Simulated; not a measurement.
**IF3: one candidate structure**

Where does IF3 go from the start given, structure listed in a database for this formula (Pnma, No. 62)?

Method: DFT PBE, scalar-relativistic, plane waves, PAW.

## 1. Starting point

Symmetry: Pnma, No. 62, orthorhombic system. The conventional cell has a = 9.124 Å, b = 6.755 Å, c = 4.729 Å, α = 90.00°, β = 90.00°, γ = 90.00°. I (site symmetry m) is surrounded by 3 F at 1.91 to 2.02 Å. F (site symmetry m) is surrounded by 1 I at 1.91 Å. F (site symmetry 1) is surrounded by 1 I at 2.02 Å.

As a file:

```
CELL_PARAMETERS angstrom
9.12443 0.00000 0.00000
0.00000 6.75507 0.00000
0.00000 0.00000 4.72860
ATOMIC_POSITIONS crystal
I 0.18759 0.75000 0.52323
I 0.31241 0.25000 0.02323
I 0.81241 0.25000 0.47677
I 0.68759 0.75000 0.97677
F 0.06582 0.75000 0.85154
F 0.43418 0.25000 0.35154
F 0.93418 0.25000 0.14846
F 0.56582 0.75000 0.64846
F 0.66876 0.45603 0.91399
F 0.83124 0.54397 0.41399
F 0.33124 0.95603 0.08601
F 0.16876 0.04397 0.58601
F 0.33124 0.54397 0.08601
F 0.16876 0.45603 0.58601
F 0.66876 0.04397 0.91399
F 0.83124 0.95603 0.41399
```

## 2. A first look at the start

Contents of input.yaml:

```yaml
crystal:
  lattice:
    - [9.124425, 0.0, 0.0]
    - [0.0, 6.755072, 0.0]
    - [0.0, 0.0, 4.728605]
  atoms:
    - { symbol: I, position: [0.187586, 0.75, 0.523229] }
    - { symbol: I, position: [0.312414, 0.25, 0.023229] }
    - { symbol: I, position: [0.812414, 0.25, 0.476771] }
    - { symbol: I, position: [0.687586, 0.75, 0.976771] }
    - { symbol: F, position: [0.065822, 0.75, 0.851536] }
    - { symbol: F, position: [0.434178, 0.25, 0.351536] }
    - { symbol: F, position: [0.934178, 0.25, 0.148464] }
    - { symbol: F, position: [0.565822, 0.75, 0.648464] }
    - { symbol: F, position: [0.668757, 0.456028, 0.913994] }
    - { symbol: F, position: [0.831243, 0.543972, 0.413994] }
    - { symbol: F, position: [0.331243, 0.956028, 0.086006] }
    - { symbol: F, position: [0.168757, 0.043972, 0.586006] }
    - { symbol: F, position: [0.331243, 0.543972, 0.086006] }
    - { symbol: F, position: [0.168757, 0.456028, 0.586006] }
    - { symbol: F, position: [0.668757, 0.043972, 0.913994] }
    - { symbol: F, position: [0.831243, 0.956028, 0.413994] }
basis:
  ecutwfc: 420
kpoints:
  mp_grid: { grid: [2, 4, 4] }
hamiltonian:
  xc: pbe
scf:
  occupations: { method: gaussian, width: 0.1 }
  lower_state_search: "off"
output:
  forces: true
  stress: true
  eigenvalues: true
```

Run with:

```console
$ dft run input.yaml --threads 1 --pin off --max-ram 2560MiB --backend cpu --events-out ev --progress --plain --runs-dir out
```

What it wrote, shortened:

```text
[...]
SCF converged after 8 iterations
Free energy (F): -39739.996054 eV
[...]
E sigma→0 (E₀):  -39739.996054 eV
Fermi energy:    4.457246 eV
[...]
--- Forces (eV/Å), atoms counted from 1 ---
  atom   1  I      0.02245731     0.00000000    -0.00904941
  atom   2  I     -0.02245731     0.00000000    -0.00904941
  atom   3  I     -0.02245731     0.00000000     0.00904941
  atom   4  I      0.02245731     0.00000000     0.00904941
  atom   5  F     -0.00044699     0.00000000     0.02134566
  atom   6  F      0.00044699     0.00000000     0.02134566
  atom   7  F      0.00044699     0.00000000    -0.02134566
  atom   8  F     -0.00044699     0.00000000    -0.02134566
[...]
--- Stress (GPa, compression-positive) ---
        0.749624       0.000000       0.000000
        0.000000       0.722258       0.000000
        0.000000       0.000000       0.624082
  P = ⅓ Tr σ = 0.6987 GPa (6.987 kbar)
--- Band table (eV; the first three rows and the last of 18) ---
[...]
```

Run time: 36 s. Hardware: 1 thread of Arm Neoverse V1, shared host; peak memory 0.67 GiB.

From the probe: pressure 0.7 GPa, largest force 0.03 eV/Å, gap on this mesh 2.23 eV. By this gap the next run takes a mesh of 4×4×6 and a smearing of 0.02 eV.

## 3. Relaxing cell and atoms

input.yaml, as its differences from that of step 2:

```diff
@@ -25,3 +25,3 @@
 kpoints:
-  mp_grid: { grid: [2, 4, 4] }
+  mp_grid: { grid: [4, 4, 6] }
 hamiltonian:
@@ -29,4 +29,3 @@
 scf:
-  occupations: { method: gaussian, width: 0.1 }
-  lower_state_search: "off"
+  occupations: { method: gaussian, width: 0.02 }
 output:
@@ -35 +34,6 @@
   eigenvalues: true
+relax:
+  adjacent_minimum: "off"
+  f_tol: 0.01
+  max_steps: 80
+  cell: { stress_tol: 0.05 }
```

Run with:

```console
$ dft run input.yaml --threads 1 --pin off --max-ram 2560MiB --backend cpu --events-out ev --progress --plain --runs-dir out
```

What it wrote:

```text
Warning: RAYON_NUM_THREADS=1 ignored (pool sized by the plan → 1); use --threads N
Engine: dft, aarch64-unknown-linux-gnu
Pseudopotentials: kind: paw
Pseudopotential: I, paw, valence charge 17, recommended cutoff 420 eV (normal), I.paw
Pseudopotential: F, paw, valence charge 7, recommended cutoff 420 eV (normal), F.paw
Functional definition: PBE
  parameter kappa = 0.804
  parameter beta = 0.06672455060314922
  exchange = pbe_x(kappa = kappa, mu = beta*pi^2/3)
  correlation = pbe_c(beta = beta)
Crystal: 16 atoms, lattice volume = 291.453 Å³
Basis set: ecut = 420 eV, 5715 PW (Γ), exchange–correlation on 128×96×64 points (8 copies of the dense FFT grid, shifted against one another)
Bands: 92, of which v1, the nominal top of the filled ones, is band 76 counted from 1 (75 counted from 0)
Symmetry: 8 space group operations
Space group: Pnma (ITA 62), of the structure as read, at distance tolerance 6.6e-5 Å
k-points: 36 of 96
Non-local potential: I, projectors of the file, l = 0: 2, l = 1: 2, l = 2: 2, l = 3: 2
Non-local potential: F, projectors of the file, l = 0: 2, l = 1: 2, l = 2: 1
PAW form: soft (Blöchl's): semilocal exchange-correlation on the pseudo side does not see the compensation charge
PAW one-centre angular grid: I, 590 points (default); XC on 64 Gauss nodes
PAW one-centre angular grid: F, 110 points (default); XC on 64 Gauss nodes
Initial density: superposition of atomic densities (neutral atoms: chi_scale 0, normalization atom), corrected by the library's trained network
Initial wavefunctions: pseudopotential atomic-orbital guess
Functional: x = pbe(κ = 0.804, μ = 0.2195149727645171), c = pbe(β = 0.06672455060314922)
SCF iter   1: F=—  HF=-39739.993137 eV  |F-HF|=—  |Δ(HF+E_count)|=         —  Δρ=3.79e-3  dr2=1.98e-2  ethr=1.77e-3  ⟨swp⟩=7.6  Hψ=14757  notcnv=0  defer=99
preconditioner: auto → Resta (q_TF=auto, 2.448 Å⁻¹)  ε∞=3.4  [insulator: Δε(μ)=2.205 eV  Ē_g=14.852 eV  σ=0.020 eV  W_gap=1.00  n_scr=72 (ndim 8)  ℏωp=23.0 eV  f_vac=0.200  D(μ)=0.00/eV (n_scr^D=0)  ε∞_Penn≈3.4]
SCF iter   2: F=—  HF=-39739.995750 eV  |F-HF|=—  |Δ(HF+E_count)|=   2.61e-3  Δρ=1.98e-3  dr2=5.75e-3  ethr=1.30e-5  ⟨swp⟩=2.2  Hψ=6858  notcnv=0  defer=288
SCF iter   3: F=—  HF=-39739.996483 eV  |F-HF|=—  |Δ(HF+E_count)|=   7.33e-4  Δρ=9.75e-4  dr2=1.78e-3  ethr=3.78e-6  ⟨swp⟩=2.0  Hψ=4896  notcnv=0  defer=288
SCF iter   4: F=—  HF=-39739.996302 eV  |F-HF|=—  |Δ(HF+E_count)|=   1.81e-4  Δρ=1.97e-4  dr2=1.24e-4  ethr=1.17e-6  ⟨swp⟩=2.0  Hψ=4323  notcnv=0  defer=288
SCF iter   5: F=—  HF=-39739.996329 eV  |F-HF|=—  |Δ(HF+E_count)|=   2.72e-5  Δρ=9.46e-5  dr2=3.03e-5  ethr=8.14e-8  ⟨swp⟩=2.0  Hψ=5760  notcnv=0  defer=288
SCF iter   6: F=—  HF=-39739.996012 eV  |F-HF|=—  |Δ(HF+E_count)|=   3.18e-4  Δρ=5.57e-5  dr2=6.70e-6  ethr=1.99e-8  ⟨swp⟩=2.0  Hψ=4866  notcnv=0  defer=288
SCF iter   7: F=—  HF=-39739.996011 eV  |F-HF|=—  |Δ(HF+E_count)|=   3.79e-8  Δρ=3.44e-5  dr2=2.23e-6  ethr=4.41e-9  ⟨swp⟩=2.0  Hψ=5040  notcnv=0  defer=288
SCF iter   8: F=—  HF=-39739.996011 eV  |F-HF|=—  |Δ(HF+E_count)|=   2.56e-7  Δρ=6.79e-6  dr2=1.06e-7  ethr=1.47e-9  ⟨swp⟩=2.0  Hψ=4893  notcnv=0  defer=288
SCF iter   9: F=-39739.996011 eV  HF=-39739.996011 eV  |F-HF|=2.41e-9  |Δ(HF+E_count)|=   3.41e-8  Δρ=1.05e-6  dr2=2.95e-9  ethr=6.58e-11  ⟨swp⟩=13.2  Hψ=15677  notcnv=0
SCF 1 converged in 9 iterations: F = -39739.996011 eV  dr2 = 2.95e-9
relax step   1: F+E_penalty+E_count = -39739.99601126 eV  Δ(F+E_penalty+E_count) = +0.000e0 eV  max|allowed force component| = 3.348e-2 eV/Å  Δτ_max = 0.0000 Å  P = +0.699 GPa  Ω = 291.453 Å³  (9 SCF iters, dr2 threshold 1.00e-7 eV, accepted)
[... from here on, the SCF cycles and remarks between the steps are left out ...]
relax step   2: F+E_penalty+E_count = -39739.94706128 eV  Δ(F+E_penalty+E_count) = +4.895e-2 eV  max|allowed force component| = 3.194e-2 eV/Å  Δτ_max = 0.0875 Å  P = -0.474 GPa  Ω = 308.680 Å³  energy of the carried Pulay correction = -5.324e-2 eV  (8 SCF iters, dr2 threshold 1.46e-6 eV, accepted)
relax step   3: F+E_penalty+E_count = -39739.98692733 eV  Δ(F+E_penalty+E_count) = -3.987e-2 eV  max|allowed force component| = 2.140e-2 eV/Å  Δτ_max = 0.0475 Å  P = -0.060 GPa  Ω = 301.246 Å³  energy of the carried Pulay correction = -3.064e-2 eV  (7 SCF iters, dr2 threshold 1.06e-6 eV, accepted)
relax step   4: F+E_penalty+E_count = -39739.98877960 eV  Δ(F+E_penalty+E_count) = -1.852e-3 eV  max|allowed force component| = 7.357e-3 eV/Å  Δτ_max = 0.0052 Å  P = +0.018 GPa  Ω = 300.728 Å³  energy of the carried Pulay correction = -2.905e-2 eV  (6 SCF iters, dr2 threshold 2.86e-8 eV, accepted)
relax step   5: F+E_penalty+E_count = -39740.02745061 eV  Δ(F+E_penalty+E_count) = -3.867e-2 eV  max|allowed force component| = 7.019e-3 eV/Å  Δτ_max = 0.0000 Å  P = +0.272 GPa  Ω = 300.728 Å³  stress off target by 4.15e-1 GPa  SCF on the basis re-selected at this cell (its energy is not comparable with the rows above)  (7 SCF iters)
relax step   6: F+E_penalty+E_count = -39740.01605758 eV  Δ(F+E_penalty+E_count) = +1.139e-2 eV  max|allowed force component| = 3.431e-2 eV/Å  Δτ_max = 0.0192 Å  P = +0.106 GPa  Ω = 305.839 Å³  energy of the carried Pulay correction = -1.762e-2 eV  (7 SCF iters, dr2 threshold 4.31e-7 eV, accepted)
relax step   7: F+E_penalty+E_count = -39740.01464612 eV  Δ(F+E_penalty+E_count) = +1.411e-3 eV  max|allowed force component| = 2.479e-2 eV/Å  Δτ_max = 0.0187 Å  P = +0.077 GPa  Ω = 306.501 Å³  energy of the carried Pulay correction = -2.000e-2 eV  (8 SCF iters, dr2 threshold 7.36e-8 eV, accepted)
relax step   8: F+E_penalty+E_count = -39740.01009937 eV  Δ(F+E_penalty+E_count) = +4.547e-3 eV  max|allowed force component| = 5.963e-3 eV/Å  Δτ_max = 0.0090 Å  P = -0.004 GPa  Ω = 308.024 Å³  energy of the carried Pulay correction = -2.551e-2 eV  (7 SCF iters, dr2 threshold 3.84e-8 eV, accepted)
relax step   9: F+E_penalty+E_count = -39740.03855812 eV  Δ(F+E_penalty+E_count) = -2.846e-2 eV  max|allowed force component| = 6.237e-3 eV/Å  Δτ_max = 0.0000 Å  P = +0.081 GPa  Ω = 308.024 Å³  stress off target by 1.89e-1 GPa  SCF on the basis re-selected at this cell (its energy is not comparable with the rows above)  (7 SCF iters)
relax step  10: F+E_penalty+E_count = -39740.03013202 eV  Δ(F+E_penalty+E_count) = +8.426e-3 eV  max|allowed force component| = 4.220e-3 eV/Å  Δτ_max = 0.0122 Å  P = +0.012 GPa  Ω = 311.145 Å³  energy of the carried Pulay correction = -1.037e-2 eV  (7 SCF iters, dr2 threshold 8.94e-8 eV, accepted)
relax step  11: F+E_penalty+E_count = -39740.02705235 eV  Δ(F+E_penalty+E_count) = +3.080e-3 eV  max|allowed force component| = 3.683e-3 eV/Å  Δτ_max = 0.0061 Å  P = -0.001 GPa  Ω = 312.053 Å³  energy of the carried Pulay correction = -1.361e-2 eV  (9 SCF iters, accepted)
relax step  12: F+E_penalty+E_count = -39740.04121239 eV  Δ(F+E_penalty+E_count) = -1.416e-2 eV  max|allowed force component| = 3.899e-3 eV/Å  Δτ_max = 0.0000 Å  P = +0.028 GPa  Ω = 312.053 Å³  stress off target by 9.14e-2 GPa  SCF on the basis re-selected at this cell (its energy is not comparable with the rows above)  (7 SCF iters)
relax step  13: F+E_penalty+E_count = -39740.03704067 eV  Δ(F+E_penalty+E_count) = +4.172e-3 eV  max|allowed force component| = 2.921e-3 eV/Å  Δτ_max = 0.0072 Å  P = +0.003 GPa  Ω = 313.456 Å³  energy of the carried Pulay correction = -4.675e-3 eV  (7 SCF iters, dr2 threshold 2.09e-8 eV, accepted)
relax step  14: F+E_penalty+E_count = -39740.04221010 eV  Δ(F+E_penalty+E_count) = -5.169e-3 eV  max|allowed force component| = 2.877e-3 eV/Å  Δτ_max = 0.0000 Å  P = +0.013 GPa  Ω = 313.456 Å³  stress off target by 5.01e-2 GPa  SCF on the basis re-selected at this cell (its energy is not comparable with the rows above)  (6 SCF iters)
relax step  15: F+E_penalty+E_count = -39740.03956983 eV  Δ(F+E_penalty+E_count) = +2.640e-3 eV  max|allowed force component| = 2.911e-3 eV/Å  Δτ_max = 0.0060 Å  P = +0.010 GPa  Ω = 314.310 Å³  energy of the carried Pulay correction = -2.816e-3 eV  (7 SCF iters, dr2 threshold 6.28e-9 eV, accepted)
relax step  16: F+E_penalty+E_count = -39740.04256174 eV  Δ(F+E_penalty+E_count) = -2.992e-3 eV  max|allowed force component| = 2.988e-3 eV/Å  Δτ_max = 0.0000 Å  P = +0.016 GPa  Ω = 314.310 Å³  stress off target by 3.57e-2 GPa  SCF on the basis re-selected at this cell (its energy is not comparable with the rows above)  (5 SCF iters)
basis re-selected at this cell: Δ(F+E_penalty+E_count) = -2.992e-3 eV, ΔP = +0.006 GPa vs the last step (what re-selecting the basis moved, of the pressure what is left beyond the Pulay correction that the steps carried, after the strain that the cell walked since its last selection, with what the two solves' SCF thresholds leave and, on support functions, any second-order correction that the steps lacked; it is no measure of the basis error at this ecutwfc). This SCF's stress stands 3.57e-2 GPa from its target on what of the cell is left free (relax.cell.stress_tol is 5.00e-2 GPa) and its largest allowed force component is 2.99e-3 eV/Å (relax.f_tol is 1.00e-2 eV/Å): within both
SCF converged after 5 iterations
Free energy (F): -39740.042562 eV
Harris-Foulkes:  -39740.042562 eV  (|F-HF|=3.64e-10)
Internal energy: -39740.042562 eV  (E = F + TS)
E sigma→0 (E₀):  -39740.042562 eV
Fermi energy:    3.661281 eV
--- Per-component energies (eV) ---
  E_band       = -2417.611533
  E_kinetic    = 3221.404804
  E_local      = -17427.551393  (includes V_loc(G=0)·N_el)
  E_nonlocal   = 505.235260
  E_hartree    = 7721.028558
  E_xc         = -1463.536131
  E_vxc        = -1732.755029  (∫ρ·V_xc dr)
  E_paw        = -21651.644905  (= ΣΔE_a)
  E_vpaw       = -2426.026948  (= ΣTr[D̂ρ^β])
  E_aug_tail   = 0.023998  (compensation charges beyond the density's cutoff)
  E_ewald      = -10645.002754
  E_smearing   = -0.000000  (= −TS)
  E_closure    = -0.000000  (closes the sum)
  Σ components = -39740.042562   (vs F -39740.042562, Δ=0.00e0)
--- Forces (eV/Å), atoms counted from 1 ---
  atom   1  I      0.00080119     0.00000000    -0.00298771
  atom   2  I     -0.00080119    -0.00000000    -0.00298771
  atom   3  I     -0.00080119    -0.00000000     0.00298771
  atom   4  I      0.00080119     0.00000000     0.00298771
  atom   5  F     -0.00153679     0.00000000     0.00045924
  atom   6  F      0.00153679     0.00000000     0.00045924
  atom   7  F      0.00153679     0.00000000    -0.00045924
  atom   8  F     -0.00153679    -0.00000000    -0.00045924
  atom   9  F     -0.00139428    -0.00238907    -0.00135360
  atom  10  F      0.00139428     0.00238907    -0.00135360
  atom  11  F      0.00139428    -0.00238907     0.00135360
  atom  12  F     -0.00139428     0.00238907     0.00135360
  atom  13  F      0.00139428     0.00238907     0.00135360
  atom  14  F     -0.00139428    -0.00238907     0.00135360
  atom  15  F     -0.00139428     0.00238907    -0.00135360
  atom  16  F      0.00139428    -0.00238907    -0.00135360
  max |Σ_I F_I| component: 8.67e-19 eV/Å
--- Stress (GPa, compression-positive) ---
        0.035698      -0.000000      -0.000000
       -0.000000       0.013900       0.000000
       -0.000000       0.000000      -0.001406
  P = ⅓ Tr σ = 0.0161 GPa (0.161 kbar)
--- Band table (eV; the first three rows and the last of 36) ---
  k-point 0: bands = ["-44.2952", "-44.2952", "-44.2950", "-44.2950", "-44.2777", "-44.2776", "-44.2772", "-44.2772", "-43.7875", "-43.7875", "-43.7874", "-43.7873", "-43.7641", "-43.7641", "-43.7641", "-43.7641", "-43.6088", "-43.6087", "-43.6085", "-43.6085", "-21.1008", "-21.0707", "-20.9818", "-20.9662", "-19.9717", "-19.9572", "-19.8572", "-19.8482", "-19.7404", "-19.7259", "-19.6799", "-19.6782", "-10.3563", "-10.3392", "-9.8326", "-9.7714", "-3.8713", "-3.8599", "-3.8427", "-3.7726", "-3.6079", "-3.4638", "-3.4460", "-3.4295", "-2.3152", "-2.1664", "-2.1193", "-1.9480", "-1.8743", "-1.8297", "-1.4806", "-1.3846", "-1.2954", "-1.2753", "-1.1685", "-1.0901", "-0.9779", "-0.9271", "-0.8511", "-0.7820", "-0.7399", "-0.6412", "-0.6010", "-0.5596", "-0.3330", "-0.2938", "-0.1591", "-0.0894", "-0.0463", "-0.0271", "0.0331", "0.0511", "1.9080", "1.9413", "2.1138", "2.3646", "5.1329", "5.2961", "5.3894", "5.4306", "5.7074", "5.8737", "6.9292", "7.0195", "9.4602", "11.3666", "11.4600", "11.5327", "12.0457", "12.6640", "12.7472", "12.8286"]
[... 3 lines left out ...]
--- Relaxed structure (11 steps of the walk, 11 accepted, 5 SCFs on fresh bases) ---
  F+E_penalty+E_count = -39740.04256174 eV   max|allowed force component| = 2.988e-3 eV/Å   (the final SCF, on the basis selected at the relaxed cell)
  cell:  # Å, volume = 314.3096 Å³
    - [9.629724343068556, 0.0, 0.0]
    - [0.0, 6.791817698581649, 0.0]
    - [0.0, 0.0, 4.805712964816894]
  atoms:
    - { symbol: I, position: [0.19104434063528725, 0.75, 0.536298416937814] }
    - { symbol: I, position: [0.30895565936471286, 0.24999999999999994, 0.03629841693781372] }
    - { symbol: I, position: [0.8089556593647127, 0.24999999999999994, 0.4637015830621863] }
    - { symbol: I, position: [0.6910443406352873, 0.75, 0.9637015830621863] }
    - { symbol: F, position: [0.07461203314513502, 0.75, 0.8577177212735727] }
    - { symbol: F, position: [0.42538796685486496, 0.24999999999999994, 0.3577177212735729] }
    - { symbol: F, position: [0.9253879668548649, 0.24999999999999994, 0.14228227872642718] }
    - { symbol: F, position: [0.574612033145135, 0.75, 0.6422822787264273] }
    - { symbol: F, position: [0.6733189808976696, 0.457548582428309, 0.9042459550400324] }
    - { symbol: F, position: [0.8266810191023304, 0.5424514175716909, 0.4042459550400326] }
    - { symbol: F, position: [0.32668101910233055, 0.957548582428309, 0.09575404495996735] }
    - { symbol: F, position: [0.17331898089766953, 0.04245141757169096, 0.5957540449599674] }
    - { symbol: F, position: [0.32668101910233055, 0.5424514175716909, 0.09575404495996735] }
    - { symbol: F, position: [0.17331898089766953, 0.457548582428309, 0.5957540449599674] }
    - { symbol: F, position: [0.6733189808976696, 0.04245141757169096, 0.9042459550400324] }
    - { symbol: F, position: [0.8266810191023304, 0.957548582428309, 0.4042459550400326] }
```

It took 24 min on 1 thread of Arm Neoverse V1, shared host; peak memory 1 GiB.

The steps of the relaxation:

```
step  E - E(step 1) (eV/cell)  largest force component (eV/Å)  pressure (GPa)  volume (Å³)
   1                   0.0000                          0.0335            0.70       291.45
   2                   0.0490                          0.0319           -0.47       308.68
   3                   0.0091                          0.0214           -0.06       301.25
   4                   0.0072                          0.0074            0.02       300.73
   5                  -0.0314                          0.0070            0.27       300.73
   6                  -0.0200                          0.0343            0.11       305.84
   7                  -0.0186                          0.0248            0.08       306.50
   8                  -0.0141                          0.0060            0.00       308.02
   9                  -0.0425                          0.0062            0.08       308.02
  10                  -0.0341                          0.0042            0.01       311.14
  11                  -0.0310                          0.0037            0.00       312.05
  12                  -0.0452                          0.0039            0.03       312.05
  13                  -0.0410                          0.0029            0.00       313.46
  14                  -0.0462                          0.0029            0.01       313.46
  15                  -0.0436                          0.0029            0.01       314.31
  16                  -0.0466                          0.0030            0.02       314.31
```

Step 1 is the start. Steps 5, 9, 12, 14, 16 each repeat the geometry before them on a plane-wave basis chosen anew, so the energy can jump there without any move. The walk judges its steps with a correction for the finite basis (Pulay term) that this column leaves out, so accepted steps can climb here and lower ones be refused.

|  | before | after | change |
| --- | --- | --- | --- |
| a (Å) | 9.124 | 9.630 | +5.5 % |
| b (Å) | 6.755 | 6.792 | +0.5 % |
| c (Å) | 4.729 | 4.806 | +1.6 % |
| volume (Å³/atom) | 18.22 | 19.64 | +7.8 % |
| shortest distance (Å) | 1.909 | 1.909 | 0.0 % |
| space group (0.01 Å) | Pnma | Pnma | same |

Forces and stress were held to the start's 8 operations: a distortion of lower symmetry was not tested.

(Part 1 of 2 ends here.)
